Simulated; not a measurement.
# WH₄ (septet): wB97M-V, B2PLYP, RPA-PBE over vertical spin and charge gaps and displaced geometries, def2-SVP

How well do these functionals follow the top wave-function level for WH₄ (septet) over vertical spin and charge gaps and displaced geometries?

Program: an electronic-structure code, Gaussian basis. Level of theory: def2-SVP, all electrons in the functionals, frozen cores in the correlation of double hybrids and RPA. These are calculated values, not measurements.

Plan: wB97M-V, B2PLYP, RPA-PBE, at charge 0, septet; charge 0, quintet; charge 0, nonet; charge 1, sextet; charge 1, octet; displaced geometry v1; displaced geometry v2.

21 further runs of the same task are left out: 3 for a known fault of the program, 6 that didn't finish, 12 set aside as unsound or not needed.

## 1. The geometry

The geometry is a PBE0/def2-TZVP stationary point (not a proven minimum). No spin-orbit coupling is included. Elements past krypton take def2 core potentials.

5 atoms, charge 0, spin multiplicity 7.

Atoms are counted from 1 here; the program's logs count them from 0.

Bond lengths: W1–H2 1.806 Å, W1–H3 1.806 Å, W1–H4 1.806 Å, W1–H5 1.806 Å. Angles: H2–W1–H3 90.0°, H2–W1–H4 90.0°, H2–W1–H5 180.0°, H3–W1–H4 180.0°, H3–W1–H5 90.0°, H4–W1–H5 90.0°.

No dispersion term is added; wB97M-V holds VV10 nonlocal correlation.

The geometry shown and the zero of energy belong to the point charge 0, septet. The yardstick, UCCSD(T), and other wave-function levels (R restricted, U unrestricted, valence and pair active spaces) come from earlier runs.

## 2. wB97M-V, charge 0, septet

Input file in.yaml:

```yaml
crystal:
  periodic: [false, false, false]
  atoms:
    - {symbol: W, position_ang: [0.000000, 0.000000, 0.000000]}
    - {symbol: H, position_ang: [-0.007297, 1.280271, 1.274036]}
    - {symbol: H, position_ang: [-0.009498, -1.274056, 1.280237]}
    - {symbol: H, position_ang: [0.009498, 1.274056, -1.280237]}
    - {symbol: H, position_ang: [0.007297, -1.280271, -1.274036]}
basis:
  gaussian: {orbitals: def2-SVP}
magnetization: {spin_polarized: true, initial_magnetization: 6}
hamiltonian: {xc: {name: wB97M-V}}
output: {forces: true, orbitals: {seedname: orbitals}}
```

Launch:

```console
$ dft run in.yaml --threads 1 --pin off --events-out ev --progress --plain --max-ram 2393MiB
```

What it wrote (excerpt; [...] marks lines left out):

```text
Functional definition: wB97M-V
  name "wB97M-V"
  cite "Mardirossian & Head-Gordon, J. Chem. Phys. 144, 214110 (2016) doi:10.1063/1.4952647"
  cite "Becke, J. Chem. Phys. 107, 8554 (1997) doi:10.1063/1.475007"
  cite "Vydrov & Van Voorhis, J. Chem. Phys. 133, 244103 (2010) doi:10.1063/1.3521275"
  # Of w^i u^j: cxij and so on, Table III.
[...]
  gx(w, u) = 1 - cx + cx01*u + cx10*w
  gss(w, u) = css00 + css04*u^4 + css10*w + css20*w^2 + css43*w^4*u^3
  gos(w, u) = cos00 + cos10*w + (cos20 + cos21*u)*w^2 + (cos60 + cos61*u)*w^6
[...]
      + integral(e_c_pw_mod_opposite_spin*gos(b97_w_opposite, b97_u_opposite)) + vv10(b, c)
529 factors; integrals over basis functions are off by at most 1.1e-3 eV
155 factors; integrals over basis functions are off by at most 4.4e-4 eV
[...]
mean field -1878.49034440 eV, -69.0332468702 hartree, gradient 7.0e-5 eV, S^2 12.015058; 1 other end points of the search recorded, 0 dependent functions left out
[...]
reference -1878.49040509 eV, -69.0332491005 hartree; 12, 6 occupied and 40, 46 virtual orbitals, 529 factors
Total energy: -1878.49040509 eV, -69.0332491005 hartree
Atom 0 at     0.000000     0.000000     0.000000 Å, force    -0.000000     0.000000     0.000000 eV/Å
Atom 1 at    -0.007297     1.280271     1.274036 Å, force    -0.000227     0.039879     0.039685 eV/Å
Atom 2 at    -0.009498    -1.274056     1.280237 Å, force    -0.000296    -0.039684     0.039876 eV/Å
Atom 3 at     0.009498     1.274056    -1.280237 Å, force     0.000296     0.039684    -0.039876 eV/Å
Atom 4 at     0.007297    -1.280271    -1.274036 Å, force     0.000227    -0.039879    -0.039685 eV/Å
Dipole moment:     0.000000    -0.000000    -0.000000 e Å
```

Wall time 10 s (1 thread of Arm Neoverse V2, shared host); peak memory 0.25 GiB.

From the report: ⟨S²⟩ of the determinant 12.015 (pure septet: 12.00).

## 3. wB97M-V, charge 0, quintet

Edit in.yaml of step 2 so:

```diff
@@ -10,4 +10,4 @@
   gaussian: {orbitals: def2-SVP}
-magnetization: {spin_polarized: true, initial_magnetization: 6}
+magnetization: {spin_polarized: true, initial_magnetization: 4}
 hamiltonian: {xc: {name: wB97M-V}}
-output: {forces: true, orbitals: {seedname: orbitals}}
+output: {orbitals: {seedname: orbitals}}
```

Launched as before.

What it wrote (excerpt; [...] marks lines left out):

```text
Functional definition: wB97M-V
  name "wB97M-V"
  cite "Mardirossian & Head-Gordon, J. Chem. Phys. 144, 214110 (2016) doi:10.1063/1.4952647"
  cite "Becke, J. Chem. Phys. 107, 8554 (1997) doi:10.1063/1.475007"
  cite "Vydrov & Van Voorhis, J. Chem. Phys. 133, 244103 (2010) doi:10.1063/1.3521275"
  # Of w^i u^j: cxij and so on, Table III.
[...]
  gx(w, u) = 1 - cx + cx01*u + cx10*w
  gss(w, u) = css00 + css04*u^4 + css10*w + css20*w^2 + css43*w^4*u^3
  gos(w, u) = cos00 + cos10*w + (cos20 + cos21*u)*w^2 + (cos60 + cos61*u)*w^6
[...]
      + integral(e_c_pw_mod_opposite_spin*gos(b97_w_opposite, b97_u_opposite)) + vv10(b, c)
554 factors; their error is unknown
155 factors; integrals over basis functions are off by at most 4.4e-4 eV
[...]
mean field -1879.61196378 eV, -69.0744656223 hartree, gradient 3.8e-6 eV, S^2 6.006607; 12 other end points of the search recorded, 0 dependent functions left out
reference -1879.61202667 eV, -69.0744679332 hartree; 11, 7 occupied and 41, 45 virtual orbitals, 554 factors
Total energy: -1879.61202667 eV, -69.0744679332 hartree
```

Wall time 2.1 min (1 thread of Arm Neoverse V2, shared host); peak memory 0.28 GiB.

From the report: ⟨S²⟩ of the determinant 6.007 (pure quintet: 6.00).

From charge 0, septet: -108.2 kJ/mol.

## 4. wB97M-V, charge 0, nonet

Edit in.yaml of step 3 so:

```diff
@@ -10,4 +10,4 @@
   gaussian: {orbitals: def2-SVP}
-magnetization: {spin_polarized: true, initial_magnetization: 4}
+magnetization: {spin_polarized: true, initial_magnetization: 8}
 hamiltonian: {xc: {name: wB97M-V}}
-output: {orbitals: {seedname: orbitals}}
+output: {forces: true, orbitals: {seedname: orbitals}}
```

Launched as before.

What it wrote (excerpt; [...] marks lines left out):

```text
Functional definition: wB97M-V
  name "wB97M-V"
  cite "Mardirossian & Head-Gordon, J. Chem. Phys. 144, 214110 (2016) doi:10.1063/1.4952647"
  cite "Becke, J. Chem. Phys. 107, 8554 (1997) doi:10.1063/1.475007"
  cite "Vydrov & Van Voorhis, J. Chem. Phys. 133, 244103 (2010) doi:10.1063/1.3521275"
  # Of w^i u^j: cxij and so on, Table III.
[...]
  gx(w, u) = 1 - cx + cx01*u + cx10*w
  gss(w, u) = css00 + css04*u^4 + css10*w + css20*w^2 + css43*w^4*u^3
  gos(w, u) = cos00 + cos10*w + (cos20 + cos21*u)*w^2 + (cos60 + cos61*u)*w^6
[...]
      + integral(e_c_pw_mod_opposite_spin*gos(b97_w_opposite, b97_u_opposite)) + vv10(b, c)
529 factors; integrals over basis functions are off by at most 1.1e-3 eV
155 factors; integrals over basis functions are off by at most 4.4e-4 eV
[...]
mean field -1872.37296421 eV, -68.8084372947 hartree, gradient 7.7e-6 eV, S^2 20.008529; 3 other end points of the search recorded, 0 dependent functions left out
[...]
reference -1872.37301192 eV, -68.8084390481 hartree; 13, 5 occupied and 39, 47 virtual orbitals, 529 factors
Total energy: -1872.37301192 eV, -68.8084390481 hartree
Atom 0 at     0.000000     0.000000     0.000000 Å, force    -0.000000     0.000000     0.000000 eV/Å
Atom 1 at    -0.007297     1.280271     1.274036 Å, force    -0.005262     0.923227     0.918731 eV/Å
Atom 2 at    -0.009498    -1.274056     1.280237 Å, force    -0.006849    -0.918742     0.923200 eV/Å
Atom 3 at     0.009498     1.274056    -1.280237 Å, force     0.006849     0.918742    -0.923200 eV/Å
Atom 4 at     0.007297    -1.280271    -1.274036 Å, force     0.005262    -0.923227    -0.918731 eV/Å
Dipole moment:    -0.000000    -0.000000     0.000000 e Å
```

It took 25 s on 1 thread of Arm Neoverse V2, shared host; peak memory 0.26 GiB.

From the report: ⟨S²⟩ of the determinant 20.009 (pure nonet: 20.00).

From charge 0, septet: +590.2 kJ/mol.

## 5. wB97M-V, charge 1, sextet

Edit in.yaml of step 4 so:

```diff
@@ -10,3 +10,4 @@
   gaussian: {orbitals: def2-SVP}
-magnetization: {spin_polarized: true, initial_magnetization: 8}
+total_charge: 1
+magnetization: {spin_polarized: true, initial_magnetization: 5}
 hamiltonian: {xc: {name: wB97M-V}}
```

The command is unchanged.

What it wrote (excerpt; [...] marks lines left out):

```text
Functional definition: wB97M-V
  name "wB97M-V"
  cite "Mardirossian & Head-Gordon, J. Chem. Phys. 144, 214110 (2016) doi:10.1063/1.4952647"
  cite "Becke, J. Chem. Phys. 107, 8554 (1997) doi:10.1063/1.475007"
  cite "Vydrov & Van Voorhis, J. Chem. Phys. 133, 244103 (2010) doi:10.1063/1.3521275"
  # Of w^i u^j: cxij and so on, Table III.
[...]
  gx(w, u) = 1 - cx + cx01*u + cx10*w
  gss(w, u) = css00 + css04*u^4 + css10*w + css20*w^2 + css43*w^4*u^3
  gos(w, u) = cos00 + cos10*w + (cos20 + cos21*u)*w^2 + (cos60 + cos61*u)*w^6
[...]
      + integral(e_c_pw_mod_opposite_spin*gos(b97_w_opposite, b97_u_opposite)) + vv10(b, c)
529 factors; integrals over basis functions are off by at most 1.1e-3 eV
155 factors; integrals over basis functions are off by at most 4.4e-4 eV
[...]
mean field -1870.16534885 eV, -68.7273089266 hartree, gradient 4.8e-10 eV, S^2 8.771034; 6 other end points of the search recorded, 0 dependent functions left out
[...]
reference -1870.16540478 eV, -68.7273109821 hartree; 11, 6 occupied and 41, 46 virtual orbitals, 529 factors
WARN: the results are in doubt because the forces break the atoms' symmetry
Total energy: -1870.16540478 eV, -68.7273109821 hartree
Atom 0 at     0.000000     0.000000     0.000000 Å, force    -0.000000     0.000000     0.000000 eV/Å
Atom 1 at    -0.007297     1.280271     1.274036 Å, force    -0.000292     0.034868     0.048848 eV/Å
Atom 2 at    -0.009498    -1.274056     1.280237 Å, force    -0.000352    -0.034628     0.049015 eV/Å
Atom 3 at     0.009498     1.274056    -1.280237 Å, force     0.000352     0.034628    -0.049015 eV/Å
Atom 4 at     0.007297    -1.280271    -1.274036 Å, force     0.000292    -0.034868    -0.048848 eV/Å
Dipole moment:     0.000000     0.000000    -0.000000 e Å
In doubt: the forces break the atoms' symmetry
```

It took 83 s on 1 thread of Arm Neoverse V2, shared host; peak memory 0.27 GiB.

From the report: ⟨S²⟩ of the determinant 8.771 (pure sextet: 8.75). The program marks this result as in doubt; its last lines say why.

From charge 0, septet: +803.2 kJ/mol.

## 6. wB97M-V, charge 1, octet

Edit in.yaml of step 5 so:

```diff
@@ -11,3 +11,3 @@
 total_charge: 1
-magnetization: {spin_polarized: true, initial_magnetization: 5}
+magnetization: {spin_polarized: true, initial_magnetization: 7}
 hamiltonian: {xc: {name: wB97M-V}}
```

The command is unchanged.

What it wrote (excerpt; [...] marks lines left out):

```text
Functional definition: wB97M-V
  name "wB97M-V"
  cite "Mardirossian & Head-Gordon, J. Chem. Phys. 144, 214110 (2016) doi:10.1063/1.4952647"
  cite "Becke, J. Chem. Phys. 107, 8554 (1997) doi:10.1063/1.475007"
  cite "Vydrov & Van Voorhis, J. Chem. Phys. 133, 244103 (2010) doi:10.1063/1.3521275"
  # Of w^i u^j: cxij and so on, Table III.
[...]
  gx(w, u) = 1 - cx + cx01*u + cx10*w
  gss(w, u) = css00 + css04*u^4 + css10*w + css20*w^2 + css43*w^4*u^3
  gos(w, u) = cos00 + cos10*w + (cos20 + cos21*u)*w^2 + (cos60 + cos61*u)*w^6
[...]
      + integral(e_c_pw_mod_opposite_spin*gos(b97_w_opposite, b97_u_opposite)) + vv10(b, c)
529 factors; integrals over basis functions are off by at most 1.1e-3 eV
155 factors; integrals over basis functions are off by at most 4.4e-4 eV
[...]
mean field -1868.09689534 eV, -68.6512946621 hartree, gradient 2.6e-5 eV, S^2 15.761480; 0 other end points of the search recorded, 0 dependent functions left out
[...]
reference -1868.09694812 eV, -68.6512966016 hartree; 12, 5 occupied and 40, 47 virtual orbitals, 529 factors
Total energy: -1868.09694812 eV, -68.6512966016 hartree
Atom 0 at     0.000000     0.000000     0.000000 Å, force    -0.000000    -0.000000    -0.000000 eV/Å
Atom 1 at    -0.007297     1.280271     1.274036 Å, force    -0.005783     1.014605     1.009664 eV/Å
Atom 2 at    -0.009498    -1.274056     1.280237 Å, force    -0.007527    -1.009694     1.014592 eV/Å
Atom 3 at     0.009498     1.274056    -1.280237 Å, force     0.007527     1.009694    -1.014592 eV/Å
Atom 4 at     0.007297    -1.280271    -1.274036 Å, force     0.005783    -1.014605    -1.009664 eV/Å
Dipole moment:     0.000000     0.000000    -0.000000 e Å
```

Wall time 11 s (1 thread of Arm Neoverse V2, shared host); peak memory 0.25 GiB.

From the report: ⟨S²⟩ of the determinant 15.761 (pure octet: 15.75).

From charge 0, septet: +1002.8 kJ/mol.

## 7. wB97M-V, displaced geometry v1

Input file in.yaml:

```yaml
crystal:
  periodic: [false, false, false]
  atoms:
    - {symbol: W, position_ang: [0.000576, -0.000021, 0.000882]}
    - {symbol: H, position_ang: [-0.007554, 1.264107, 1.263765]}
    - {symbol: H, position_ang: [0.038209, -1.230910, 1.227352]}
    - {symbol: H, position_ang: [-0.045572, 1.254388, -1.303319]}
    - {symbol: H, position_ang: [-0.090157, -1.283759, -1.348608]}
basis:
  gaussian: {orbitals: def2-SVP}
magnetization: {spin_polarized: true, initial_magnetization: 6}
hamiltonian: {xc: {name: wB97M-V}}
output: {orbitals: {seedname: orbitals}}
```

Same command.

What it wrote (excerpt; [...] marks lines left out):

```text
Functional definition: wB97M-V
  name "wB97M-V"
  cite "Mardirossian & Head-Gordon, J. Chem. Phys. 144, 214110 (2016) doi:10.1063/1.4952647"
  cite "Becke, J. Chem. Phys. 107, 8554 (1997) doi:10.1063/1.475007"
  cite "Vydrov & Van Voorhis, J. Chem. Phys. 133, 244103 (2010) doi:10.1063/1.3521275"
  # Of w^i u^j: cxij and so on, Table III.
[...]
  gx(w, u) = 1 - cx + cx01*u + cx10*w
  gss(w, u) = css00 + css04*u^4 + css10*w + css20*w^2 + css43*w^4*u^3
  gos(w, u) = cos00 + cos10*w + (cos20 + cos21*u)*w^2 + (cos60 + cos61*u)*w^6
[...]
      + integral(e_c_pw_mod_opposite_spin*gos(b97_w_opposite, b97_u_opposite)) + vv10(b, c)
554 factors; their error is unknown
155 factors; integrals over basis functions are off by at most 4.5e-4 eV
[...]
mean field -1878.45773394 eV, -69.0320484579 hartree, gradient 2.2e-5 eV, S^2 12.014300; 4 other end points of the search recorded, 0 dependent functions left out
reference -1878.45779476 eV, -69.0320506929 hartree; 12, 6 occupied and 40, 46 virtual orbitals, 554 factors
Total energy: -1878.45779476 eV, -69.0320506929 hartree
```

Wall time 11 s (1 thread of Arm Neoverse V2, shared host); peak memory 0.25 GiB.

From the report: ⟨S²⟩ of the determinant 12.014 (pure septet: 12.00).

From charge 0, septet: +3.1 kJ/mol.

## 8. wB97M-V, displaced geometry v2

Input file in.yaml:

```yaml
crystal:
  periodic: [false, false, false]
  atoms:
    - {symbol: W, position_ang: [0.001966, 0.001038, 0.000239]}
    - {symbol: H, position_ang: [-0.170205, 1.289683, 1.285869]}
    - {symbol: H, position_ang: [-0.095786, -1.297068, 1.283890]}
    - {symbol: H, position_ang: [0.006319, 1.195774, -1.258370]}
    - {symbol: H, position_ang: [-0.098941, -1.377686, -1.355052]}
basis:
  gaussian: {orbitals: def2-SVP}
magnetization: {spin_polarized: true, initial_magnetization: 6}
hamiltonian: {xc: {name: wB97M-V}}
output: {forces: true, orbitals: {seedname: orbitals}}
```

Same command.

What it wrote (excerpt; [...] marks lines left out):

```text
Functional definition: wB97M-V
  name "wB97M-V"
  cite "Mardirossian & Head-Gordon, J. Chem. Phys. 144, 214110 (2016) doi:10.1063/1.4952647"
  cite "Becke, J. Chem. Phys. 107, 8554 (1997) doi:10.1063/1.475007"
  cite "Vydrov & Van Voorhis, J. Chem. Phys. 133, 244103 (2010) doi:10.1063/1.3521275"
  # Of w^i u^j: cxij and so on, Table III.
[...]
  gx(w, u) = 1 - cx + cx01*u + cx10*w
  gss(w, u) = css00 + css04*u^4 + css10*w + css20*w^2 + css43*w^4*u^3
  gos(w, u) = cos00 + cos10*w + (cos20 + cos21*u)*w^2 + (cos60 + cos61*u)*w^6
[...]
      + integral(e_c_pw_mod_opposite_spin*gos(b97_w_opposite, b97_u_opposite)) + vv10(b, c)
529 factors; integrals over basis functions are off by at most 9.6e-4 eV
155 factors; integrals over basis functions are off by at most 4.3e-4 eV
[...]
mean field -1878.39376778 eV, -69.0296977448 hartree, gradient 6.6e-5 eV, S^2 12.015195; 2 other end points of the search recorded, 0 dependent functions left out
[...]
reference -1878.39382878 eV, -69.0296999865 hartree; 12, 6 occupied and 40, 46 virtual orbitals, 529 factors
Total energy: -1878.39382878 eV, -69.0296999865 hartree
Atom 0 at     0.001966     0.001038     0.000239 Å, force    -0.714821    -0.359743     0.204538 eV/Å
Atom 1 at    -0.170205     1.289683     1.285869 Å, force     0.270808    -0.328948    -0.328352 eV/Å
Atom 2 at    -0.095786    -1.297068     1.283890 Å, force     0.093944    -0.087256     0.159572 eV/Å
Atom 3 at     0.006319     1.195774    -1.258370 Å, force     0.112027     0.435198    -0.374396 eV/Å
Atom 4 at    -0.098941    -1.377686    -1.355052 Å, force     0.238043     0.340748     0.338638 eV/Å
Dipole moment:    -0.018623    -0.180750    -0.037935 e Å
```

It took 15 s on 1 thread of Arm Neoverse V2, shared host; peak memory 0.25 GiB.

From the report: ⟨S²⟩ of the determinant 12.015 (pure septet: 12.00).

From charge 0, septet: +9.3 kJ/mol.

## 9. B2PLYP, charge 0, septet

Input file in.yaml:

```yaml
crystal:
  periodic: [false, false, false]
  atoms:
    - {symbol: W, position_ang: [0.000000, 0.000000, 0.000000]}
    - {symbol: H, position_ang: [-0.007297, 1.280271, 1.274036]}
    - {symbol: H, position_ang: [-0.009498, -1.274056, 1.280237]}
    - {symbol: H, position_ang: [0.009498, 1.274056, -1.280237]}
    - {symbol: H, position_ang: [0.007297, -1.280271, -1.274036]}
basis:
  gaussian: {orbitals: def2-SVP}
magnetization: {spin_polarized: true, initial_magnetization: 6}
hamiltonian: {xc: {name: B2PLYP}}
correlation: {electrons: outside_noble_gas}
```

Launched as before.

What it wrote (excerpt; [...] marks lines left out):

```text
Functional definition: B2PLYP
  name "B2PLYP"
  cite "Grimme, J. Chem. Phys. 124, 034108 (2006) doi:10.1063/1.2148954"
  cite "Becke, Phys. Rev. A 38, 3098 (1988) doi:10.1103/PhysRevA.38.3098"
  cite "Lee, Yang & Parr, Phys. Rev. B 37, 785 (1988) doi:10.1103/PhysRevB.37.785"
[...]
529 factors; integrals over basis functions are off by at most 1.1e-3 eV
[...]
mean field -1874.54783221 eV, -68.8883622194 hartree, gradient 1.9e-6 eV, S^2 12.028855; 2 other end points of the search recorded, 0 dependent functions left out
4 core orbitals not correlated: weight in the atoms' cores, before any rotation towards them, 0.999 or more for the frozen orbitals, at most 0.001 for the correlated occupied ones
reference -1874.54798989 eV, -68.8883680143 hartree; 8, 2 occupied and 40, 46 virtual orbitals, 529 factors
second order -5.51284614 eV of doubles, -0.00000000 eV of singles
Total energy: -1876.03645835 eV, -68.9430682212 hartree
```

Wall time 2.6 s (1 thread of Arm Neoverse V2, shared host).

From the report: ⟨S²⟩ of the determinant 12.029 (pure septet: 12.00).

## 10. B2PLYP, charge 0, quintet

Edit in.yaml of step 9 so:

```diff
@@ -10,3 +10,3 @@
   gaussian: {orbitals: def2-SVP}
-magnetization: {spin_polarized: true, initial_magnetization: 6}
+magnetization: {spin_polarized: true, initial_magnetization: 4}
 hamiltonian: {xc: {name: B2PLYP}}
```

Launched as before.

What it wrote (excerpt; [...] marks lines left out):

```text
Functional definition: B2PLYP
  name "B2PLYP"
  cite "Grimme, J. Chem. Phys. 124, 034108 (2006) doi:10.1063/1.2148954"
  cite "Becke, Phys. Rev. A 38, 3098 (1988) doi:10.1103/PhysRevA.38.3098"
  cite "Lee, Yang & Parr, Phys. Rev. B 37, 785 (1988) doi:10.1103/PhysRevB.37.785"
[...]
529 factors; integrals over basis functions are off by at most 1.1e-3 eV
[...]
mean field -1875.58245052 eV, -68.9263837412 hartree, gradient 6.3e-7 eV, S^2 6.021304; 6 other end points of the search recorded, 0 dependent functions left out
4 core orbitals not correlated: weight in the atoms' cores, before any rotation towards them, 0.999 or more for the frozen orbitals, at most 0.000 for the correlated occupied ones
reference -1875.58261038 eV, -68.9263896158 hartree; 7, 3 occupied and 41, 45 virtual orbitals, 529 factors
second order -4.96541121 eV of doubles, -0.00000000 eV of singles
Total energy: -1876.92327140 eV, -68.9756579998 hartree
```

It took 7 s on 1 thread of Arm Neoverse V2, shared host.

From the report: ⟨S²⟩ of the determinant 6.021 (pure quintet: 6.00).

From charge 0, septet: -85.6 kJ/mol.

## 11. B2PLYP, charge 0, nonet

Edit in.yaml of step 10 so:

```diff
@@ -10,3 +10,3 @@
   gaussian: {orbitals: def2-SVP}
-magnetization: {spin_polarized: true, initial_magnetization: 4}
+magnetization: {spin_polarized: true, initial_magnetization: 8}
 hamiltonian: {xc: {name: B2PLYP}}
```

Launched as before.

What it wrote (excerpt; [...] marks lines left out):

```text
Functional definition: B2PLYP
  name "B2PLYP"
  cite "Grimme, J. Chem. Phys. 124, 034108 (2006) doi:10.1063/1.2148954"
  cite "Becke, Phys. Rev. A 38, 3098 (1988) doi:10.1103/PhysRevA.38.3098"
  cite "Lee, Yang & Parr, Phys. Rev. B 37, 785 (1988) doi:10.1103/PhysRevB.37.785"
[...]
529 factors; integrals over basis functions are off by at most 1.1e-3 eV
[...]
mean field -1868.69801318 eV, -68.6733853353 hartree, gradient 6.0e-7 eV, S^2 20.015589; 7 other end points of the search recorded, 0 dependent functions left out
4 core orbitals not correlated: weight in the atoms' cores, before any rotation towards them, 0.999 or more for the frozen orbitals, at most 0.001 for the correlated occupied ones
reference -1868.69815975 eV, -68.6733907215 hartree; 9, 1 occupied and 39, 47 virtual orbitals, 529 factors
second order -3.80945773 eV of doubles, -0.00000000 eV of singles
Total energy: -1869.72671333 eV, -68.7111893686 hartree
```

Run time: 6.5 s. Hardware: 1 thread of Arm Neoverse V2, shared host.

From the report: ⟨S²⟩ of the determinant 20.016 (pure nonet: 20.00).

From charge 0, septet: +608.8 kJ/mol.

(Part 1 of 2 ends here.)
